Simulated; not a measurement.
# GaP: a test of stability by relaxation, part 2 of 2

The task, for GaP: disturb the structure and relax it again.

DFT PBE, scalar-relativistic, plane waves, PAW.

## (5) Relaxation of the disturbed structure

Input file input.yaml:

```yaml
crystal:
  lattice:
    - [-0.1734343027, -3.3574786254, -3.2605178532]
    - [-0.3915571114, 2.615896387, -2.5189356148]
    - [5.4813732968, -0.2181228087, 0.5649914141]
  atoms:
    - { symbol: Ga, position: [0.5744285901, 0.5428337222, 0.4904424131] }
    - { symbol: Ga, position: [0.0640415163, -0.0182910596, -0.1262597484] }
    - { symbol: P, position: [1.0123896427, 0.3840515573, 0.3703127446] }
    - { symbol: P, position: [0.349140251, 0.0914057801, 0.7655045907] }
basis:
  ecutwfc: 420
kpoints:
  mp_grid: { grid: [6, 6, 4] }
hamiltonian:
  xc: pbe
scf:
  occupations: { method: gaussian, width: 0.05 }
output:
  forces: true
  stress: true
  eigenvalues: true
relax:
  adjacent_minimum: "off"
  f_tol: 0.01
  max_steps: 80
  cell: { stress_tol: 0.1 }
```

Started as:

```console
> dft run input.yaml --threads 1 --pin off --max-ram 2560MiB --backend cpu --events-out ev --progress --plain --runs-dir out
```

Output:

```text
Warning: RAYON_NUM_THREADS=1 ignored (pool sized by the plan → 1); use --threads N
Engine: dft, x86_64-unknown-linux-gnu
Pseudopotentials: kind: paw
Pseudopotential: Ga, paw, valence charge 13, recommended cutoff 420 eV (normal), Ga.paw
Pseudopotential: P, paw, valence charge 5, recommended cutoff 420 eV (normal), P.paw
Functional definition: PBE
  parameter kappa = 0.804
  parameter beta = 0.06672455060314922
  exchange = pbe_x(kappa = kappa, mu = beta*pi^2/3)
  correlation = pbe_c(beta = beta)
Crystal: 4 atoms, lattice volume = 91.927 Å³
Basis set: ecut = 420 eV, 1785 PW (Γ), exchange–correlation on 64×50×80 points (8 copies of the dense FFT grid, shifted against one another)
Bands: 22, of which v1, the nominal top of the filled ones, is band 18 counted from 1 (17 counted from 0)
Symmetry: 1 space group operations
Space group: P1 (ITA 1), of the structure as read, at distance tolerance 4.5e-5 Å
k-points: 76 of 144 (time reversal used)
Non-local potential: Ga, projectors of the file, l = 0: 2, l = 1: 2, l = 2: 3, l = 3: 1
Non-local potential: P, projectors of the file, l = 0: 2, l = 1: 2, l = 2: 2
PAW form: soft (Blöchl's): semilocal exchange-correlation on the pseudo side does not see the compensation charge
PAW one-centre angular grid: Ga, 590 points (default); XC on 64 Gauss nodes
PAW one-centre angular grid: P, 110 points (default); XC on 64 Gauss nodes
Initial density: superposition of atomic densities (neutral atoms: chi_scale 0, normalization atom), corrected by the library's trained network
Initial wavefunctions: pseudopotential atomic-orbital guess
Functional: x = pbe(κ = 0.804, μ = 0.2195149727645171), c = pbe(β = 0.06672455060314922)
SCF iter   1: F=—  HF=-9067.943940 eV  |F-HF|=—  |Δ(HF+E_count)|=         —  Δρ=5.91e-3  dr2=4.60e-2  ethr=1.77e-3  ⟨swp⟩=7.2  Hψ=9603  notcnv=0
preconditioner: auto → LDOS  [metal: Δε(μ)=0.022 eV  Ē_g=13.096 eV  σ=0.050 eV  W_gap=0.25  n_scr=20 (ndim 8)  ℏωp=23.2 eV  f_vac=0.032  D(μ)=3.05/eV (n_scr^D=24)  β→1.0]
SCF iter   2: F=—  HF=-9067.935397 eV  |F-HF|=—  |Δ(HF+E_count)|=   8.54e-3  Δρ=3.08e-3  dr2=9.21e-3  ethr=1.28e-4  ⟨swp⟩=2.9  Hψ=4167  notcnv=0  defer=8
SCF iter   3: F=—  HF=-9067.933413 eV  |F-HF|=—  |Δ(HF+E_count)|=   1.98e-3  Δρ=1.50e-3  dr2=2.17e-3  ethr=2.56e-5  ⟨swp⟩=2.1  Hψ=3334  notcnv=0  defer=8
SCF iter   4: F=—  HF=-9067.932385 eV  |F-HF|=—  |Δ(HF+E_count)|=   1.03e-3  Δρ=4.47e-4  dr2=3.53e-4  ethr=6.02e-6  ⟨swp⟩=2.0  Hψ=3084  notcnv=0  defer=8
SCF iter   5: F=—  HF=-9067.932304 eV  |F-HF|=—  |Δ(HF+E_count)|=   8.15e-5  Δρ=1.48e-4  dr2=3.18e-5  ethr=9.81e-7  ⟨swp⟩=2.0  Hψ=2146  notcnv=0  defer=8
SCF iter   6: F=—  HF=-9067.932308 eV  |F-HF|=—  |Δ(HF+E_count)|=   4.79e-6  Δρ=3.71e-5  dr2=1.54e-6  ethr=8.85e-8  ⟨swp⟩=2.0  Hψ=3051  notcnv=0  defer=8
SCF iter   7: F=—  HF=-9067.932309 eV  |F-HF|=—  |Δ(HF+E_count)|=   3.04e-7  Δρ=9.81e-6  dr2=1.29e-7  ethr=4.28e-9  ⟨swp⟩=3.0  Hψ=3226  notcnv=0  defer=8
SCF iter   8: F=-9067.932309 eV  HF=-9067.932309 eV  |F-HF|=1.01e-8  |Δ(HF+E_count)|=   2.92e-8  Δρ=3.79e-6  dr2=1.68e-8  ethr=2.78e-10  ⟨swp⟩=7.5  Hψ=7788  notcnv=0
SCF 1 converged in 8 iterations: F = -9067.932309 eV  dr2 = 1.68e-8
relax step   1: F+E_penalty+E_count = -9067.93230875 eV  Δ(F+E_penalty+E_count) = +0.000e0 eV  max|allowed force component| = 2.624e1 eV/Å  Δτ_max = 0.0000 Å  P = +26.288 GPa  Ω = 91.927 Å³  (8 SCF iters, dr2 threshold 1.00e-7 eV, accepted)
Crystal: 4 atoms, lattice volume = 90.769 Å³
Basis set: ecut = 420 eV, 1757 PW (Γ), exchange–correlation on 64×50×80 points (8 copies of the dense FFT grid, shifted against one another)
Initial density: handed on by an earlier stage of this run
Initial wavefunctions: those handed on with the density
iter 1 solved again at ethr=1.85e-3 eV; its pass at ethr=3.10e-3 eV (dr2=6.67e-1 eV) is discarded
SCF iter   1: F=—  HF=-9074.545055 eV  |F-HF|=—  |Δ(HF+E_count)|=         —  Δρ=2.21e-2  dr2=6.67e-1  ethr=1.85e-3  ⟨swp⟩=1.0  Hψ=10432  notcnv=0
preconditioner: auto → LDOS  [metal: Δε(μ)=0.008 eV  Ē_g=12.955 eV  σ=0.050 eV  W_gap=0.09  n_scr=20 (ndim 8)  ℏωp=23.4 eV  f_vac=0.021  D(μ)=2.80/eV (n_scr^D=24)  β→1.0]
SCF iter   2: F=—  HF=-9074.449249 eV  |F-HF|=—  |Δ(HF+E_count)|=   9.58e-2  Δρ=1.33e-2  dr2=2.41e-1  ethr=1.85e-3  ⟨swp⟩=3.3  Hψ=3662  notcnv=0  defer=1
SCF iter   3: F=—  HF=-9074.376448 eV  |F-HF|=—  |Δ(HF+E_count)|=   7.28e-2  Δρ=3.38e-3  dr2=2.13e-2  ethr=6.69e-4  ⟨swp⟩=3.0  Hψ=3763  notcnv=0  defer=9
SCF iter   4: F=—  HF=-9074.371435 eV  |F-HF|=—  |Δ(HF+E_count)|=   5.01e-3  Δρ=1.30e-3  dr2=3.53e-3  ethr=5.90e-5  ⟨swp⟩=2.0  Hψ=3481  notcnv=0  defer=11
SCF iter   5: F=—  HF=-9074.370930 eV  |F-HF|=—  |Δ(HF+E_count)|=   5.06e-4  Δρ=5.83e-4  dr2=5.88e-4  ethr=9.82e-6  ⟨swp⟩=2.1  Hψ=2997  notcnv=0  defer=11
SCF iter   6: F=—  HF=-9074.370730 eV  |F-HF|=—  |Δ(HF+E_count)|=   2.00e-4  Δρ=1.80e-4  dr2=6.79e-5  ethr=1.63e-6  ⟨swp⟩=2.0  Hψ=3038  notcnv=0  defer=11
SCF iter   7: F=—  HF=-9074.370740 eV  |F-HF|=—  |Δ(HF+E_count)|=   1.02e-5  Δρ=6.90e-5  dr2=9.05e-6  ethr=1.89e-7  ⟨swp⟩=2.8  Hψ=2879  notcnv=0  defer=11
SCF iter   8: F=—  HF=-9074.370739 eV  |F-HF|=—  |Δ(HF+E_count)|=   7.70e-7  Δρ=1.98e-5  dr2=6.49e-7  ethr=2.51e-8  ⟨swp⟩=3.0  Hψ=3333  notcnv=0  defer=11
SCF iter   9: F=-9074.370739 eV  HF=-9074.370739 eV  |F-HF|=2.03e-8  |Δ(HF+E_count)|=   8.60e-8  Δρ=9.27e-6  dr2=8.65e-8  ethr=1.11e-9  ⟨swp⟩=8.0  Hψ=8297  notcnv=0
SCF 2 converged in 9 iterations: F = -9074.370739 eV  dr2 = 8.65e-8
relax step   2: F+E_penalty+E_count = -9074.37073928 eV  Δ(F+E_penalty+E_count) = -6.438e0 eV  max|allowed force component| = 6.949e0 eV/Å  Δτ_max = 0.1927 Å  P = +4.834 GPa  Ω = 90.769 Å³  energy of the carried Pulay correction = +2.362e-4 eV  (9 SCF iters, dr2 threshold 4.00e-7 eV, accepted)
Crystal: 4 atoms, lattice volume = 91.403 Å³
Basis set: ecut = 420 eV, 1781 PW (Γ), exchange–correlation on 64×50×80 points (8 copies of the dense FFT grid, shifted against one another)
iter 1 solved again at ethr=6.05e-4 eV; its pass at ethr=3.10e-3 eV (dr2=2.18e-1 eV) is discarded
SCF iter   1: F=—  HF=-9075.726044 eV  |F-HF|=—  |Δ(HF+E_count)|=         —  Δρ=1.28e-2  dr2=2.18e-1  ethr=6.05e-4  ⟨swp⟩=1.1  Hψ=11997  notcnv=0
preconditioner: auto → LDOS  [metal: Δε(μ)=0.015 eV  Ē_g=12.914 eV  σ=0.050 eV  W_gap=0.17  n_scr=20 (ndim 8)  ℏωp=23.3 eV  f_vac=0.019  D(μ)=3.59/eV (n_scr^D=30)  β→1.0]
SCF iter   2: F=—  HF=-9075.700637 eV  |F-HF|=—  |Δ(HF+E_count)|=   2.54e-2  Δρ=6.47e-3  dr2=6.30e-2  ethr=6.05e-4  ⟨swp⟩=3.1  Hψ=3634  notcnv=0
SCF iter   3: F=—  HF=-9075.683532 eV  |F-HF|=—  |Δ(HF+E_count)|=   1.71e-2  Δρ=1.99e-3  dr2=9.60e-3  ethr=1.75e-4  ⟨swp⟩=3.0  Hψ=3646  notcnv=0
SCF iter   4: F=—  HF=-9075.681854 eV  |F-HF|=—  |Δ(HF+E_count)|=   1.68e-3  Δρ=7.29e-4  dr2=1.67e-3  ethr=2.67e-5  ⟨swp⟩=2.7  Hψ=2808  notcnv=0
SCF iter   5: F=—  HF=-9075.681603 eV  |F-HF|=—  |Δ(HF+E_count)|=   2.51e-4  Δρ=3.81e-4  dr2=1.32e-4  ethr=4.65e-6  ⟨swp⟩=2.0  Hψ=3048  notcnv=0
SCF iter   6: F=—  HF=-9075.681531 eV  |F-HF|=—  |Δ(HF+E_count)|=   7.18e-5  Δρ=8.75e-5  dr2=1.33e-5  ethr=3.66e-7  ⟨swp⟩=2.0  Hψ=3064  notcnv=0
SCF iter   7: F=—  HF=-9075.681532 eV  |F-HF|=—  |Δ(HF+E_count)|=   7.82e-7  Δρ=3.81e-5  dr2=1.92e-6  ethr=3.71e-8  ⟨swp⟩=2.0  Hψ=3039  notcnv=0
SCF iter   8: F=-9075.681532 eV  HF=-9075.681532 eV  |F-HF|=1.17e-7  |Δ(HF+E_count)|=   7.34e-7  Δρ=1.23e-5  dr2=2.72e-7  ethr=1.11e-9  ⟨swp⟩=8.4  Hψ=9539  notcnv=0
SCF 3 converged in 8 iterations: F = -9075.681532 eV  dr2 = 2.72e-7
relax step   3: F+E_penalty+E_count = -9075.68153218 eV  Δ(F+E_penalty+E_count) = -1.311e0 eV  max|allowed force component| = 3.420e0 eV/Å  Δτ_max = 0.1709 Å  P = +1.051 GPa  Ω = 91.403 Å³  energy of the carried Pulay correction = +1.064e-4 eV  (8 SCF iters, dr2 threshold 4.00e-7 eV, accepted)
[... from here on, the SCF cycles and remarks between the steps are left out ...]
relax step   4: F+E_penalty+E_count = -9076.59864849 eV  Δ(F+E_penalty+E_count) = -9.171e-1 eV  max|allowed force component| = 2.441e0 eV/Å  Δτ_max = 0.1946 Å  P = +0.852 GPa  Ω = 90.885 Å³  energy of the carried Pulay correction = +2.124e-4 eV  (7 SCF iters, dr2 threshold 4.00e-7 eV, accepted)
relax step   5: F+E_penalty+E_count = -9077.17459663 eV  Δ(F+E_penalty+E_count) = -5.759e-1 eV  max|allowed force component| = 2.112e0 eV/Å  Δτ_max = 0.1953 Å  P = +1.245 GPa  Ω = 91.250 Å³  energy of the carried Pulay correction = +1.377e-4 eV  (7 SCF iters, dr2 threshold 4.00e-7 eV, accepted)
relax step   6: F+E_penalty+E_count = -9077.78419375 eV  Δ(F+E_penalty+E_count) = -6.096e-1 eV  max|allowed force component| = 1.135e0 eV/Å  Δτ_max = 0.2000 Å  P = -0.198 GPa  Ω = 90.619 Å³  energy of the carried Pulay correction = +2.671e-4 eV  (7 SCF iters, dr2 threshold 4.00e-7 eV, accepted)
relax step   7: F+E_penalty+E_count = -9078.32108115 eV  Δ(F+E_penalty+E_count) = -5.369e-1 eV  max|allowed force component| = 9.990e-1 eV/Å  Δτ_max = 0.1951 Å  P = -1.664 GPa  Ω = 89.381 Å³  energy of the carried Pulay correction = +5.234e-4 eV  (7 SCF iters, dr2 threshold 4.00e-7 eV, accepted)
relax step   8: F+E_penalty+E_count = -9078.78212677 eV  Δ(F+E_penalty+E_count) = -4.610e-1 eV  max|allowed force component| = 1.397e0 eV/Å  Δτ_max = 0.1918 Å  P = -2.391 GPa  Ω = 87.550 Å³  energy of the carried Pulay correction = +9.091e-4 eV  (7 SCF iters, dr2 threshold 4.00e-7 eV, accepted)
relax step   9: F+E_penalty+E_count = -9079.09349299 eV  Δ(F+E_penalty+E_count) = -3.114e-1 eV  max|allowed force component| = 4.361e-2 eV/Å  Δτ_max = 0.1433 Å  P = -0.441 GPa  Ω = 83.673 Å³  energy of the carried Pulay correction = +1.752e-3 eV  (8 SCF iters, dr2 threshold 4.00e-7 eV, accepted)
relax step  10: F+E_penalty+E_count = -9079.09513706 eV  Δ(F+E_penalty+E_count) = -1.644e-3 eV  max|allowed force component| = 1.635e-3 eV/Å  Δτ_max = 0.0078 Å  P = -0.087 GPa  Ω = 83.298 Å³  energy of the carried Pulay correction = +1.836e-3 eV  (5 SCF iters, dr2 threshold 4.00e-7 eV, accepted)
relax step  11: F+E_penalty+E_count = -9079.09518575 eV  Δ(F+E_penalty+E_count) = -4.869e-5 eV  max|allowed force component| = 3.002e-4 eV/Å  Δτ_max = 0.0005 Å  P = +0.001 GPa  Ω = 83.206 Å³  energy of the carried Pulay correction = +1.856e-3 eV  (5 SCF iters, dr2 threshold 3.06e-8 eV, accepted)
relax step  12: F+E_penalty+E_count = -9079.10760936 eV  Δ(F+E_penalty+E_count) = -1.242e-2 eV  max|allowed force component| = 1.075e-3 eV/Å  Δτ_max = 0.0000 Å  P = +0.244 GPa  Ω = 83.206 Å³  stress off target by 7.12e-1 GPa  SCF on the basis re-selected at this cell (its energy is not comparable with the rows above)  (9 SCF iters)
relax step  13: F+E_penalty+E_count = -9079.10841404 eV  Δ(F+E_penalty+E_count) = -8.047e-4 eV  max|allowed force component| = 2.936e-4 eV/Å  Δτ_max = 0.0019 Å  P = +0.016 GPa  Ω = 83.450 Å³  energy of the carried Pulay correction = -5.933e-5 eV  (4 SCF iters, dr2 threshold 4.00e-7 eV, accepted)
iter 1 solved again at ethr=6.61e-7 eV; its pass at ethr=3.10e-3 eV (dr2=2.38e-4 eV) is discarded
SCF iter   1: F=—  HF=-9079.108302 eV  |F-HF|=—  |Δ(HF+E_count)|=         —  Δρ=1.00e-4  dr2=4.47e-7  ethr=6.61e-7  ⟨swp⟩=3.7  Hψ=13198  notcnv=0
eigensolver tolerance schedule: the retry pair's looser diagonalisation over-reported the residual by 531.40 of it (diagonalisation noise at 0.13 of the residual, at the tolerance the schedule requests for it); recorded, not acted on — ethr = c·dr2/N_el stays at c = 1.0e-1
preconditioner: auto → Resta (q_TF=auto, 2.372 Å⁻¹)  ε∞=4.1  [insulator: Δε(μ)=1.572 eV  Ē_g=13.813 eV  σ=0.050 eV  W_gap=1.00  n_scr=20 (ndim 8)  ℏωp=24.4 eV  f_vac=0.011  D(μ)=0.00/eV (n_scr^D=0)  ε∞_Penn≈4.1]
SCF iter   2: F=—  HF=-9079.108428 eV  |F-HF|=—  |Δ(HF+E_count)|=   1.26e-4  Δρ=5.09e-5  dr2=1.49e-7  ethr=1.24e-9  ⟨swp⟩=2.2  Hψ=3074  notcnv=0
SCF iter   3: F=—  HF=-9079.108462 eV  |F-HF|=—  |Δ(HF+E_count)|=   3.40e-5  Δρ=2.49e-5  dr2=5.72e-8  ethr=4.14e-10  ⟨swp⟩=2.1  Hψ=2860  notcnv=0
SCF iter   4: F=—  HF=-9079.108472 eV  |F-HF|=—  |Δ(HF+E_count)|=   1.01e-5  Δρ=4.58e-6  dr2=2.57e-9  ethr=1.59e-10  ⟨swp⟩=2.0  Hψ=2271  notcnv=0
SCF iter   5: F=-9079.108472 eV  HF=-9079.108472 eV  |F-HF|=4.37e-11  |Δ(HF+E_count)|=   3.48e-7  Δρ=2.78e-7  dr2=1.02e-10  ethr=1.00e-12  ⟨swp⟩=5.2  Hψ=8518  notcnv=0
SCF 14 converged in 5 iterations: F = -9079.108472 eV  dr2 = 1.02e-10
relax step  14: F+E_penalty+E_count = -9079.10847212 eV  Δ(F+E_penalty+E_count) = -5.807e-5 eV  max|allowed force component| = 2.986e-4 eV/Å  Δτ_max = 0.0000 Å  P = +0.017 GPa  Ω = 83.450 Å³  stress off target by 4.44e-2 GPa  SCF on the basis re-selected at this cell (its energy is not comparable with the rows above)  (5 SCF iters)
basis re-selected at this cell: Δ(F+E_penalty+E_count) = -5.807e-5 eV, ΔP = +0.001 GPa vs the last step (what re-selecting the basis moved, of the pressure what is left beyond the Pulay correction that the steps carried, after the strain that the cell walked since its last selection, with what the two solves' SCF thresholds leave and, on support functions, any second-order correction that the steps lacked; it is no measure of the basis error at this ecutwfc). This SCF's stress stands 4.44e-2 GPa from its target on what of the cell is left free (relax.cell.stress_tol is 1.00e-1 GPa) and its largest allowed force component is 2.99e-4 eV/Å (relax.f_tol is 1.00e-2 eV/Å): within both
SCF converged after 5 iterations
Free energy (F): -9079.108472 eV
Harris-Foulkes:  -9079.108472 eV  (|F-HF|=4.37e-11)
Internal energy: -9079.108472 eV  (E = F + TS)
E sigma→0 (E₀):  -9079.108472 eV
Fermi energy:    7.502577 eV
--- Per-component energies (eV) ---
  E_band       = -127.471765
  E_kinetic    = 370.781273
  E_local      = -4441.400792  (includes V_loc(G=0)·N_el)
  E_nonlocal   = 917.670436
  E_hartree    = 2050.527084
  E_xc         = -260.613822
  E_vxc        = -236.809606  (∫ρ·V_xc dr)
  E_paw        = -5117.136754  (= ΣΔE_a)
  E_vpaw       = -838.767191  (= ΣTr[D̂ρ^β])
  E_aug_tail   = -0.000179  (compensation charges beyond the density's cutoff)
  E_ewald      = -2598.935719
  E_smearing   = -0.000000  (= −TS)
  E_closure    = -0.000000  (closes the sum)
  Σ components = -9079.108472   (vs F -9079.108472, Δ=0.00e0)
--- Forces (eV/Å), atoms counted from 1 ---
  atom   1  Ga    -0.00005728     0.00022308     0.00019851
  atom   2  Ga     0.00029853     0.00002572    -0.00019921
  atom   3  P     -0.00024166    -0.00001135     0.00001378
  atom   4  P      0.00000022    -0.00023758    -0.00001298
  max |Σ_I F_I| component: 1.89e-7 eV/Å
--- Stress (GPa, compression-positive) ---
        0.019973       0.012086      -0.017068
        0.012086       0.010421      -0.010441
       -0.017068      -0.010441       0.019746
  P = ⅓ Tr σ = 0.0167 GPa (0.167 kbar)
--- Band table (eV; the first three rows and the last of 76) ---
  k-point 0: bands = ["-7.8816", "-7.7755", "-7.7755", "-7.7743", "-7.7170", "-7.7162", "-7.7161", "-7.6852", "-7.6839", "-7.6641", "-5.5584", "-2.7250", "0.1039", "4.1209", "4.1228", "6.7061", "6.7074", "6.7171", "8.2896", "8.4176", "8.5463", "10.5982"]
  k-point 1: bands = ["-7.8689", "-7.7943", "-7.7672", "-7.7671", "-7.7252", "-7.7252", "-7.7116", "-7.6888", "-7.6810", "-7.6670", "-5.2987", "-3.4804", "1.1468", "4.3740", "4.3759", "5.1412", "6.0888", "6.0904", "8.3853", "9.2463", "9.5560", "10.1452"]
  k-point 2: bands = ["-7.8349", "-7.8349", "-7.7466", "-7.7466", "-7.7465", "-7.7465", "-7.6995", "-7.6995", "-7.6740", "-7.6740", "-4.5587", "-4.5586", "3.0617", "3.0618", "5.0907", "5.0908", "5.0925", "5.0926", "8.9074", "8.9075", "10.3630", "10.3631"]
  k-point 75: bands = ["-7.8644", "-7.8644", "-7.7403", "-7.7403", "-7.7202", "-7.7202", "-7.6972", "-7.6972", "-7.6772", "-7.6772", "-2.6513", "-2.6512", "0.2873", "0.2874", "3.2768", "3.2768", "3.4328", "3.4328", "11.4157", "11.4159", "11.4543", "11.4543"]
--- Relaxed structure (12 steps of the walk, 12 accepted, 2 SCFs on fresh bases) ---
  F+E_penalty+E_count = -9079.10847212 eV   max|allowed force component| = 2.986e-4 eV/Å   (the final SCF, on the basis selected at the relaxed cell)
  cell:  # Å, volume = 83.4497 Å³
    - [3.809986306013702e-5, -2.7551637840485443, -2.7547850394023348]
    - [-0.0002170391523717563, 2.7546776415384255, -2.7543544626799585]
    - [5.498344001312178, -0.0007753996561368354, 0.0013062103835461691]
  atoms:
    - { symbol: Ga, position: [0.500028175036776, 0.4999786188348077, 0.4999901249221844] }
    - { symbol: Ga, position: [-1.5091369379398655e-5, -4.018922553639028e-5, -1.4218777853417352e-5] }
    - { symbol: P, position: [1.0000096759133548, 0.500022992619346, 0.2500136309112211] }
    - { symbol: P, position: [0.49997724051924863, 3.8577771382497517e-5, 0.7500104629444478] }
```

It took 3.9 min on 1 thread of Oxide Virtual Turin-like (Zen 5), shared host; peak memory 0.45 GiB.

The steps of the relaxation:

| step | E - E(step 1) (eV/cell) | largest force component (eV/Å) | pressure (GPa) | volume (Å³) |
| --- | --- | --- | --- | --- |
| 1 | 0.0000 | 26.2389 | 26.29 | 91.93 |
| 2 | -6.4384 | 6.9493 | 4.83 | 90.77 |
| 3 | -7.7492 | 3.4200 | 1.05 | 91.40 |
| 4 | -8.6663 | 2.4407 | 0.85 | 90.89 |
| 5 | -9.2423 | 2.1119 | 1.24 | 91.25 |
| 6 | -9.8519 | 1.1346 | -0.20 | 90.62 |
| 7 | -10.3888 | 0.9990 | -1.66 | 89.38 |
| 8 | -10.8498 | 1.3969 | -2.39 | 87.55 |
| 9 | -11.1612 | 0.0436 | -0.44 | 83.67 |
| 10 | -11.1628 | 0.0016 | -0.09 | 83.30 |
| 11 | -11.1629 | 0.0003 | 0.00 | 83.21 |
| 12 | -11.1753 | 0.0011 | 0.24 | 83.21 |
| 13 | -11.1761 | 0.0003 | 0.02 | 83.45 |
| 14 | -11.1762 | 0.0003 | 0.02 | 83.45 |

Step 1 is the start. Steps 12, 14 each repeat the geometry before them on a plane-wave basis chosen anew, so the energy can jump there without any move.

|  | before | after | change |
| --- | --- | --- | --- |
| a (Å) | 4.683 | 3.896 | -16.8 % |
| b (Å) | 3.653 | 3.895 | +6.7 % |
| c (Å) | 5.515 | 5.498 | -0.3 % |
| α (°) | 101.86 | 90.02 | -11.6 % |
| β (°) | 94.58 | 90.00 | -4.8 % |
| γ (°) | 91.68 | 90.01 | -1.8 % |
| volume (Å³/atom) | 22.98 | 20.86 | -9.2 % |
| shortest distance (Å) | 1.579 | 2.384 | +51.0 % |
| space group (0.01 Å) | P1 | I-4m2 | changed |

## (6) Summary of results

What follows sums up all 2 parts. Changes of volume or cell count from the first structure of part 1.

| quantity | value |
| --- | --- |
| cost of the disturbance | 2794.0 meV/atom |
| end of the relaxation, from the reference | -0.0 meV/atom |
| final space group | F-43m (tolerance 0.05 Å; reference F-43m) |
| volume change | +0.04 % |

In words: It comes back to the reference (within 1.5 meV/atom), so the structure resists this disturbance. Where forces pass 15 eV/Å atoms stand far too close, the PAW spheres overlap strongly and those numbers are rough.
